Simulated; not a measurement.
# MgO with one F guest: a guest moving over a lattice plane, part 4 of 4

Aim: map the energy of MgO with one F guest (13 atoms in the cell, cell charge −1) over two coordinates, and find its wells, ridges and stiffness.

DFT PBE, scalar-relativistic, plane waves, PAW.

## 15. Summary of results

This closing draws on all 4 parts.

```
                                                                                            quantity                                                                                                               value
                                                                                        lowest point                                                 (0/12, 6/12) of the map's two axes [nearest 2 Mg and 2 O at 2.54 Å]
                                                highest computed point (blank points may lie higher)                                                        (5/12, 6/12) of the map's two axes, 36.6 eV above the lowest
                                                                         band gap on the k-mesh (eV)  0.00 at (2/12, 1/12) of the map's two axes to 2.45 at (0/12, 6/12) of the map's two axes; 2.45 at the lowest point
                                                                                 time for all points                                                                                   9.9 min on 4 threads, shared host
step 3, run with starting moments, xc_grid 1, spin_polarized true, ecutwfc left out (against step 2)                                                                                                        0.0 meV/atom
```

The lowest computed point is at (0/12, 6/12) of the map's two axes [nearest 2 Mg and 2 O at 2.54 Å]. Relaxing all atoms from the lowest point lowers the energy by a further 0.46 eV. The highest computed point, (5/12, 6/12) of the map's two axes [nearest 1 O at 0.85 Å], lies 36.6 eV above the lowest. The gap closes in part of the range. The host is rigid and the atom is kept to this plane, so wells and barriers of the map are not those of diffusion. The cell is charged and small, and no correction for images or background is made. Where forces pass 15 eV/Å atoms stand far too close, the PAW spheres overlap strongly and those numbers are rough.

These are semilocal Kohn-Sham gaps, which aren't the measured quantity. Such gaps usually fall short of the measured ones.

Hardware used for the timed run behind this: 4 threads of Arm Neoverse V1. The machine was shared, and the program was a development build.
